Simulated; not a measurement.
# AlGaHF (triplet): one geometry, many settings at a displaced geometry (v2)

Aim: run AlGaHF (triplet) at one geometry under a spread of methods and options, and see what each costs and gives.

Method: the settings change from run to run; program: unnamed code, Gaussian basis.

27 further runs of the same task are left out: 17 that didn't finish, 10 set aside as unsound or not needed.

## Step 1: The system

The geometry is a PBE0/def2-TZVP stationary point (not a proven minimum) with its atoms shifted at random (size 0.100 Å). No spin-orbit coupling is included. The filled d shell of Ga may be among the frozen orbitals whatever the setting's name suggests; the logs give the count.

4 atoms, charge 0, spin multiplicity 3.

Atoms are counted from 1 here; the program's logs count them from 0.

Bond lengths: Al1–Ga2 2.486 Å, Ga2–F3 1.801 Å, Ga2–H4 1.493 Å. Angles: Al1–Ga2–F3 111.4°, Al1–Ga2–H4 130.5°, F3–Ga2–H4 116.4°.

Geometry (Å):

```xyz
4

Al    0.1129   -0.2822    2.0207
Ga   -0.0520    0.3741   -0.3710
F     0.0247   -1.0625   -1.4538
H     0.1078    1.7069   -1.0240
```

## Step 2: CCSD(T) on UHF/cc-pVDZ

File in.yaml:

```yaml
crystal:
  periodic: [false, false, false]
  atoms:
    - {symbol: Al, position_ang: [0.112906, -0.282238, 2.020691]}
    - {symbol: Ga, position_ang: [-0.051968, 0.374072, -0.371024]}
    - {symbol: F, position_ang: [0.024652, -1.062549, -1.453821]}
    - {symbol: H, position_ang: [0.107761, 1.706942, -1.024046]}
basis:
  gaussian: {orbitals: cc-pVDZ}
magnetization: {spin_polarized: true, initial_magnetization: 2}
correlation: {method: ccsd_t, electrons: outside_noble_gas}
scf: {lower_state_search: off}
```

Started as:

```console
$ dft run in.yaml --threads 1 --pin off --events-out ev --progress --plain --max-ram 2393MiB
```

Log, cut to the lines that bear on the results:

```text
Functional definition: HF
  name "HF"
  cite "Fock, Z. Phys. 61, 126 (1930) doi:10.1007/BF01340294"
  parent pbe
[...]
681 factors; integrals over basis functions are off by at most 6.4e-4 eV
[...]
mean field -61637.76472525 eV, -2265.1460740754 hartree, gradient 7.2e-6 eV, S^2 2.015268; 0 other end points of the search recorded, 0 dependent functions left out
20 core orbitals not correlated, not the lowest: weight in the atoms' cores, before any rotation towards them, 0.964 or more for the frozen orbitals, at most 0.039 for the correlated occupied ones
reference -61637.76472525 eV, -2265.1460740754 hartree; 8, 6 occupied and 36, 38 virtual orbitals, 681 factors
second order -7.59739624 eV of doubles, -0.00000000 eV of singles
cycle   1  -7.86439258 eV  change   -2.7e-1 eV  update   9.9e-2
[...]
cycle  15  -8.26502349 eV  change   -9.5e-6 eV  update   1.7e-5
perturbative correction -0.18894329 eV, -0.0069435380 hartree
Total energy: -61646.21869204 eV, -2265.4567516246 hartree
Checks for a lower state left out: stability, starts, cluster_reference, orbital_swaps, neighbouring_geometries, increment
```

It took 9.6 s on 1 thread of Intel Xeon at 2.50GHz, shared host.

From the report: ⟨S²⟩ of the determinant 2.015 (pure triplet: 2.00); correlation -8.4540 eV; T1 0.028; largest double amplitude 0.08.

## Step 3: CCSD on UHF/cc-pVDZ

Changes to in.yaml since step 2:

```diff
@@ -8,5 +8,4 @@
 basis:
-  gaussian: {orbitals: cc-pVDZ}
+  gaussian: {orbitals: cc-pVDZ, point_charges: [{charge: 0.50, position_ang: [4.388, -0.063, 0.711]}]}
 magnetization: {spin_polarized: true, initial_magnetization: 2}
-correlation: {method: ccsd_t, electrons: outside_noble_gas}
-scf: {lower_state_search: off}
+correlation: {method: ccsd, electrons: outside_noble_gas}
```

Launched as before.

Log, cut to the lines that bear on the results:

```text
Functional definition: HF
  name "HF"
  cite "Fock, Z. Phys. 61, 126 (1930) doi:10.1007/BF01340294"
  parent pbe
[...]
681 factors; integrals over basis functions are off by at most 6.4e-4 eV
[...]
mean field -61637.79866371 eV, -2265.1473212909 hartree, gradient 5.9e-6 eV, S^2 2.015203; 8 other end points of the search recorded, 0 dependent functions left out
determinant -61637.79866371 eV, -2265.1473212909 hartree, with singles and doubles -61646.06064622 eV, -2265.4509435478 hartree
determinant -61637.25639456 eV, -2265.1273932672 hartree, with singles and doubles -61645.44681482 eV, -2265.4283856600 hartree
determinant -61635.75023098 eV, -2265.0720427764 hartree, with singles and doubles -61643.94361776 eV, -2265.3731441868 hartree
determinant -61634.64298236 eV, -2265.0313521401 hartree, with singles and doubles -61643.12334445 eV, -2265.3429996987 hartree
20 core orbitals not correlated, not the lowest: weight in the atoms' cores, before any rotation towards them, 0.964 or more for the frozen orbitals, at most 0.040 for the correlated occupied ones
reference -61637.79866371 eV, -2265.1473212909 hartree; 8, 6 occupied and 36, 38 virtual orbitals, 681 factors
second order -7.60429047 eV of doubles, -0.00000000 eV of singles
cycle   1  -8.26530162 eV  change   -3.3e-3 eV  update   3.4e-3
[...]
cycle   9  -8.26703941 eV  change    1.5e-5 eV  update   1.3e-5
Total energy: -61646.06570313 eV, -2265.4511293858 hartree
```

Run time: 28 s. Hardware: 1 thread of Intel Xeon at 2.50GHz, shared host.

From the report: ⟨S²⟩ of the determinant 2.015 (pure triplet: 2.00); correlation -8.2670 eV; T1 0.028; largest double amplitude 0.08.

## Step 4: CASSCF(8,5)/STO-3G

File in.yaml:

```yaml
crystal:
  periodic: [false, false, false]
  atoms:
    - {symbol: Al, position_ang: [0.112906, -0.282238, 2.020691]}
    - {symbol: Ga, position_ang: [-0.051968, 0.374072, -0.371024]}
    - {symbol: F, position_ang: [0.024652, -1.062549, -1.453821]}
    - {symbol: H, position_ang: [0.107761, 1.706942, -1.024046]}
basis:
  gaussian: {orbitals: STO-3G}
magnetization: {spin_polarized: false, initial_magnetization: 2}
correlation: {active_space: {window: {electrons: 8, orbitals: 5}}}
```

Same command.

Log:

```text
Functional definition: HF
  name "HF"
  cite "Fock, Z. Phys. 61, 126 (1930) doi:10.1007/BF01340294"
  parent pbe
  exchange = exact_x
  correlation = 0
356 factors; integrals over basis functions are off by at most 1.5e-4 eV
mean field evaluation 1: about -60906.6616 eV, gradient 2.0e1 eV
mean field evaluation 2: about -60906.7057 eV, gradient 2.0e1 eV
mean field evaluation 4: about -60911.5577 eV, gradient 7.1e0 eV
mean field evaluation 8: about -60914.1853 eV, gradient 8.8e0 eV
mean field evaluation 16: about -60915.0255 eV, gradient 7.7e-2 eV
mean field evaluation 32: about -60915.0340 eV, gradient 5.6e-2 eV
mean field evaluation 64: about -60915.0392 eV, gradient 4.1e-2 eV
mean field evaluation 96: about -60915.0394 eV, gradient 1.1e-2 eV
mean field -60915.03939454 eV, -2238.5864080528 hartree, gradient 2.0e-6 eV, S^2 2.000000; 9 other end points of the search recorded, 0 dependent functions left out
reference -60915.03939454 eV, -2238.5864080528 hartree; 28, 26 occupied and 5, 7 virtual orbitals, 356 factors
state -60915.04676307 eV, -2238.5866788413 hartree
Total energy: -60915.04676307 eV, -2238.5866788413 hartree
```

Run time: 16 s. Hardware: 1 thread of Intel Xeon at 2.50GHz, shared host.

From the report: 25 determinants; active occupations 2.00, 2.00, 2.00, 1.00, 1.00.

## Step 5: CISD/def2-mTZVP

Changes to in.yaml since step 4:

```diff
@@ -8,4 +8,5 @@
 basis:
-  gaussian: {orbitals: STO-3G}
+  gaussian: {orbitals: def2-mTZVP}
 magnetization: {spin_polarized: false, initial_magnetization: 2}
-correlation: {active_space: {window: {electrons: 8, orbitals: 5}}}
+correlation: {active_space: {ras: {orbitals: [6, 2, 52], electrons: 14, max_holes: 2, max_particles: 2}, fixed_orbitals: true}}
+accuracy: high
```

Same command.

Log:

```text
Functional definition: HF
  name "HF"
  cite "Fock, Z. Phys. 61, 126 (1930) doi:10.1007/BF01340294"
  parent pbe
  exchange = exact_x
  correlation = 0
1427 factors; integrals over basis functions are off by at most 4.7e-9 eV
mean field evaluation 1: about -61636.5226 eV, gradient 3.3e1 eV
mean field evaluation 2: about -61636.5277 eV, gradient 3.3e1 eV
mean field evaluation 4: about -61639.3550 eV, gradient 2.4e0 eV
mean field evaluation 8: about -61639.5415 eV, gradient 5.9e-1 eV
mean field evaluation 16: about -61639.5746 eV, gradient 1.6e-6 eV
mean field evaluation 32: about -61639.2942 eV, gradient 6.4e-1 eV
mean field -61639.57462043 eV, -2265.2125864966 hartree, gradient 3.1e-8 eV, S^2 2.000000; 4 other end points of the search recorded, 0 dependent functions left out
reference -61639.57462043 eV, -2265.2125864966 hartree; 28, 26 occupied and 52, 54 virtual orbitals, 1427 factors
state -61645.97810911 eV, -2265.4479103650 hartree
Total energy: -61645.97810911 eV, -2265.4479103650 hartree
```

Wall time 77 s (1 thread of Intel Xeon at 2.50GHz, shared host); peak memory 0.32 GiB.

From the report: 838,512 determinants.

## Step 6: CISD/STO-3G

Changes to in.yaml since step 5:

```diff
@@ -8,5 +8,4 @@
 basis:
-  gaussian: {orbitals: def2-mTZVP}
+  gaussian: {orbitals: STO-3G}
 magnetization: {spin_polarized: false, initial_magnetization: 2}
-correlation: {active_space: {ras: {orbitals: [6, 2, 52], electrons: 14, max_holes: 2, max_particles: 2}, fixed_orbitals: true}}
-accuracy: high
+correlation: {active_space: {ras: {orbitals: [26, 2, 5], electrons: 54, max_holes: 2, max_particles: 2}, fixed_orbitals: true}}
```

Launched as before.

Log:

```text
Functional definition: HF
  name "HF"
  cite "Fock, Z. Phys. 61, 126 (1930) doi:10.1007/BF01340294"
  parent pbe
  exchange = exact_x
  correlation = 0
356 factors; integrals over basis functions are off by at most 1.5e-4 eV
mean field evaluation 1: about -60906.6616 eV, gradient 2.0e1 eV
mean field evaluation 2: about -60906.7057 eV, gradient 2.0e1 eV
mean field evaluation 4: about -60911.5577 eV, gradient 7.1e0 eV
mean field evaluation 8: about -60914.1853 eV, gradient 8.8e0 eV
mean field evaluation 16: about -60915.0255 eV, gradient 7.7e-2 eV
mean field evaluation 32: about -60915.0314 eV, gradient 4.5e-1 eV
mean field evaluation 64: about -60915.0203 eV, gradient 2.6e-1 eV
mean field evaluation 96: about -60915.0392 eV, gradient 8.7e-3 eV
mean field -60915.03939454 eV, -2238.5864080528 hartree, gradient 1.0e-8 eV, S^2 2.000000; 9 other end points of the search recorded, 0 dependent functions left out
reference -60915.03939454 eV, -2238.5864080528 hartree; 28, 26 occupied and 5, 7 virtual orbitals, 356 factors
state -60917.73837445 eV, -2238.6855937350 hartree
Total energy: -60917.73837445 eV, -2238.6855937350 hartree
```

Wall time 18 s (1 thread of Intel Xeon at 2.50GHz, shared host).

From the report: 149,159 determinants.

## Step 7: CCSDT(Q)/B on ROHF/STO-3G

Changes to in.yaml since step 6:

```diff
@@ -10,2 +10,4 @@
 magnetization: {spin_polarized: false, initial_magnetization: 2}
-correlation: {active_space: {ras: {orbitals: [26, 2, 5], electrons: 54, max_holes: 2, max_particles: 2}, fixed_orbitals: true}}
+hamiltonian: {pseudopotentials: {relativity: none}}
+correlation: {method: ccsdt_q_b, electrons: outside_noble_gas}
+scf: {lower_state_search: full}
```

The command is unchanged.

Log:

```text
Functional definition: HF
  name "HF"
  cite "Fock, Z. Phys. 61, 126 (1930) doi:10.1007/BF01340294"
  parent pbe
  exchange = exact_x
  correlation = 0
497 factors; integrals over basis functions are off by at most 7.2e-8 eV
mean field evaluation 1: about -60906.6603 eV, gradient 2.0e1 eV
mean field evaluation 2: about -60906.7058 eV, gradient 2.0e1 eV
mean field evaluation 4: about -60911.5577 eV, gradient 7.1e0 eV
mean field evaluation 8: about -60914.1849 eV, gradient 8.8e0 eV
mean field evaluation 16: about -60915.0256 eV, gradient 7.7e-2 eV
mean field evaluation 32: about -60906.6815 eV, gradient 2.0e1 eV
mean field evaluation 64: about -60915.0391 eV, gradient 1.4e-2 eV
mean field evaluation 96: about -60914.6854 eV, gradient 6.9e0 eV
mean field evaluation 128: about -60847.9975 eV, gradient 1.2e2 eV
mean field evaluation 160: about -60858.6744 eV, gradient 7.5e1 eV
mean field evaluation 192: about -60911.8952 eV, gradient 1.8e1 eV
mean field evaluation 224: about -60915.0259 eV, gradient 2.9e-2 eV
mean field evaluation 256: about -60910.7885 eV, gradient 5.2e0 eV
mean field evaluation 288: about -60907.6893 eV, gradient 2.5e1 eV
mean field evaluation 320: about -60912.4328 eV, gradient 1.1e1 eV
mean field evaluation 352: about -60912.7193 eV, gradient 6.9e0 eV
mean field evaluation 384: about -60911.7252 eV, gradient 6.0e0 eV
mean field evaluation 416: about -60909.5119 eV, gradient 2.5e0 eV
mean field evaluation 448: about -60901.9721 eV, gradient 2.1e1 eV
mean field evaluation 480: about -60906.2748 eV, gradient 1.2e1 eV
mean field -60915.03951918 eV, -2238.5864126332 hartree, gradient 9.0e-9 eV, S^2 2.000000; 15 other end points of the search recorded, 0 dependent functions left out
mean field evaluation 512: about -60910.7771 eV, gradient 4.4e0 eV
mean field evaluation 544: about -60915.1086 eV, gradient 1.8e-1 eV
mean field evaluation 576: about -60915.0633 eV, gradient 7.6e-1 eV
20 core orbitals not correlated, not the lowest: weight in the atoms' cores, before any rotation towards them, 0.007 or more for the frozen orbitals, at most 0.006 for the correlated occupied ones
reference -60915.03951918 eV, -2238.5864126332 hartree; 8, 6 occupied and 5, 7 virtual orbitals, 497 factors
second order -1.45388174 eV of doubles, -0.02752634 eV of singles
cycle   1  -1.92317540 eV  change   -4.4e-1 eV  update   8.2e-2
cycle   2  -2.23426464 eV  change   -3.1e-1 eV  update   3.8e-2
cycle   3  -2.30143108 eV  change   -6.7e-2 eV  update   1.9e-2
cycle   4  -2.30659584 eV  change   -5.2e-3 eV  update   6.3e-3
cycle   5  -2.30919298 eV  change   -2.6e-3 eV  update   4.2e-3
cycle   6  -2.31083505 eV  change   -1.6e-3 eV  update   2.4e-3
cycle   7  -2.31125950 eV  change   -4.2e-4 eV  update   1.7e-3
cycle   8  -2.31089811 eV  change    3.6e-4 eV  update   1.1e-3
cycle   9  -2.31091866 eV  change   -2.1e-5 eV  update   1.0e-3
cycle  10  -2.31123763 eV  change   -3.2e-4 eV  update   8.3e-4
cycle  11  -2.31125844 eV  change   -2.1e-5 eV  update   9.4e-4
cycle  12  -2.31133790 eV  change   -7.9e-5 eV  update   7.0e-4
cycle  13  -2.31127859 eV  change    5.9e-5 eV  update   4.4e-4
cycle  14  -2.31121262 eV  change    6.6e-5 eV  update   3.4e-4
cycle  15  -2.31119573 eV  change    1.7e-5 eV  update   7.3e-5
cycle  16  -2.31119302 eV  change    2.7e-6 eV  update   5.8e-5
cycle  17  -2.31119504 eV  change   -2.0e-6 eV  update   3.9e-5
cycle  18  -2.31119959 eV  change   -4.6e-6 eV  update   1.7e-5
cycle  19  -2.31120242 eV  change   -2.8e-6 eV  update   4.0e-6
cycle  20  -2.31120405 eV  change   -1.6e-6 eV  update   2.9e-6
cycle  21  -2.31120359 eV  change    4.6e-7 eV  update   3.2e-6
cycle  22  -2.31120297 eV  change    6.1e-7 eV  update   2.4e-6
cycle  23  -2.31120248 eV  change    5.0e-7 eV  update   1.7e-6
perturbative correction 0.00027540 eV, 0.0000101209 hartree
Total energy: -60917.35044626 eV, -2238.6713376367 hartree
```

Run time: 32 s. Hardware: 1 thread of Intel Xeon at 2.50GHz, shared host.

From the report: correlation -2.3109 eV; T1 0.017; largest double amplitude 0.07.

## Step 8: BCCD(T)/cc-pVDZ

File in.yaml:

```yaml
crystal:
  periodic: [false, false, false]
  atoms:
    - {symbol: Al, position_ang: [0.112906, -0.282238, 2.020691]}
    - {symbol: Ga, position_ang: [-0.051968, 0.374072, -0.371024]}
    - {symbol: F, position_ang: [0.024652, -1.062549, -1.453821]}
    - {symbol: H, position_ang: [0.107761, 1.706942, -1.024046]}
basis:
  gaussian: {orbitals: cc-pVDZ}
magnetization: {spin_polarized: true, initial_magnetization: 2}
hamiltonian: {xc: {name: r2SCAN}}
correlation: {method: bccd_t, electrons: outside_noble_gas}
scf: {omitted_lower_state_checks: [cluster_reference]}
```

Same command.

Log, cut to the lines that bear on the results:

```text
Functional definition: r2SCAN
  name "r2SCAN"
  cite "Furness, Kaplan, Ning, Perdew & Sun, J. Phys. Chem. Lett. 11, 8208 (2020) doi:10.1021/acs.jpclett.0c02405"
  cite "Furness, Kaplan, Ning, Perdew & Sun, J. Phys. Chem. Lett. 11, 9248 (2020) doi:10.1021/acs.jpclett.0c03077"
  parent r2scan
[...]
681 factors; integrals over basis functions are off by at most 6.4e-4 eV
[...]
mean field -61704.10589754 eV, -2267.5840671893 hartree, gradient 2.3e-6 eV, S^2 2.008482; 3 other end points of the search recorded, 0 dependent functions left out
20 core orbitals not correlated, not the lowest: weight in the atoms' cores, before any rotation towards them, 0.965 or more for the frozen orbitals, at most 0.035 for the correlated occupied ones
reference -61636.85652979 eV, -2265.1126985079 hartree; 8, 6 occupied and 36, 38 virtual orbitals, 681 factors
second order -8.21069759 eV of doubles, -0.44307348 eV of singles
cycle   1  -8.39524064 eV  change    2.4e-1 eV  update   1.3e-1
[...]
cycle  17  -8.84514732 eV  change   -2.2e-6 eV  update   1.0e-5
perturbative correction -0.22151109 eV, -0.0081403825 hartree
Total energy: -61645.92318820 eV, -2265.4458920588 hartree
Checks for a lower state left out: cluster_reference
```

Run time: 30 s. Hardware: 1 thread of Intel Xeon at 2.50GHz, shared host.

From the report: ⟨S²⟩ of the determinant 2.008 (pure triplet: 2.00); correlation -9.0667 eV; largest double amplitude 0.08.

## Step 9: BCCD(T) on UHF/def2-SVP

Changes to in.yaml since step 8:

```diff
@@ -8,6 +8,5 @@
 basis:
-  gaussian: {orbitals: cc-pVDZ}
+  gaussian: {orbitals: def2-SVP}
 magnetization: {spin_polarized: true, initial_magnetization: 2}
-hamiltonian: {xc: {name: r2SCAN}}
 correlation: {method: bccd_t, electrons: outside_noble_gas}
-scf: {omitted_lower_state_checks: [cluster_reference]}
+output: {forces: true}
```

Same command.

Log, cut to the lines that bear on the results:

```text
Functional definition: HF
  name "HF"
  cite "Fock, Z. Phys. 61, 126 (1930) doi:10.1007/BF01340294"
  parent pbe
[...]
657 factors; integrals over basis functions are off by at most 1.1e-3 eV
[...]
mean field -61627.32860694 eV, -2264.7625538012 hartree, gradient 2.6e-6 eV, S^2 2.012057; 8 other end points of the search recorded, 0 dependent functions left out
determinant -61627.32860694 eV, -2264.7625538012 hartree, with singles and doubles -61635.52857400 eV, -2265.0638970326 hartree
determinant -61626.95938975 eV, -2264.7489853199 hartree, with singles and doubles -61635.06764430 eV, -2265.0469581786 hartree
determinant -61625.32989366 eV, -2264.6891024430 hartree, with singles and doubles -61633.39719388 eV, -2264.9855702581 hartree
determinant -61624.29321871 eV, -2264.6510053412 hartree, with singles and doubles -61632.72046507 eV, -2264.9607009328 hartree
[...]
reference -61627.32860694 eV, -2264.7625538012 hartree; 8, 6 occupied and 41, 43 virtual orbitals, 657 factors
second order -7.56377998 eV of doubles, -0.00000000 eV of singles
cycle   1  -8.18354789 eV  change    2.1e-2 eV  update   1.4e-2
[...]
cycle  21  -8.18191359 eV  change    3.5e-8 eV  update   1.8e-7
perturbative correction -0.21121130 eV, -0.0077618720 hartree
[...]
Total energy: -61635.72173182 eV, -2265.0709954516 hartree
Atom 0 at     0.112906    -0.282238     2.020691 Å, force    -0.076367    -0.048585     0.256736 eV/Å
Atom 1 at    -0.051968     0.374072    -0.371024 Å, force     0.213616    -1.789811     0.043587 eV/Å
Atom 2 at     0.024652    -1.062549    -1.453821 Å, force    -0.136918     0.472335     0.343356 eV/Å
Atom 3 at     0.107761     1.706942    -1.024046 Å, force    -0.000331     1.366060    -0.643679 eV/Å
Dipole moment:    -0.039532     0.299870     0.516390 e Å
```

Wall time 78 s (1 thread of Intel Xeon at 2.50GHz, shared host); peak memory 0.35 GiB.

From the report: ⟨S²⟩ of the determinant 2.012 (pure triplet: 2.00); correlation -8.3931 eV; largest double amplitude 0.08.

## Step 10: The runs in one table

Where basis and cores are those of an earlier UCCSDT(Q)/cc-pVDZ run (-61646.2760 eV), and the state is the same kind, the miss against it is given.

```tsv
level	correlated	functions	energy (eV)	from UCCSDT(Q) (meV)	time
CCSD(T) on UHF/cc-pVDZ	outside noble gas	64	-61646.2187	57.3	9.6 s
CCSD on UHF/cc-pVDZ (beside a point charge)	outside noble gas	64	-61646.0657		28 s
CASSCF(8,5)/STO-3G		33	-60915.0468		16 s
CISD/def2-mTZVP	outside noble gas	80	-61645.9781		77 s
CISD/STO-3G	all	33	-60917.7384		18 s
CCSDT(Q)/B on ROHF/STO-3G	outside noble gas	33	-60917.3504		32 s
BCCD(T)/cc-pVDZ (on r2SCAN orbitals)	outside noble gas	64	-61645.9232	352.9	30 s
BCCD(T) on UHF/def2-SVP	outside noble gas	69	-61635.7217		78 s
```

## Step 11: Outcome

```
quantity                          value
    runs                              8
quickest  CCSD(T) on UHF/cc-pVDZ, 9.6 s
 slowest  BCCD(T) on UHF/def2-SVP, 78 s
```

Total energies in different bases, with other cores or another treatment of relativity can't be set against each other. BCCD(T) on UHF/def2-SVP took 8 times as long as CCSD(T) on UHF/cc-pVDZ; the jobs differ in more than the method. Among the correlated runs with a miss given, it spans +57 to +353 meV. Cores frozen from Kohn-Sham orbitals shift the total energy.
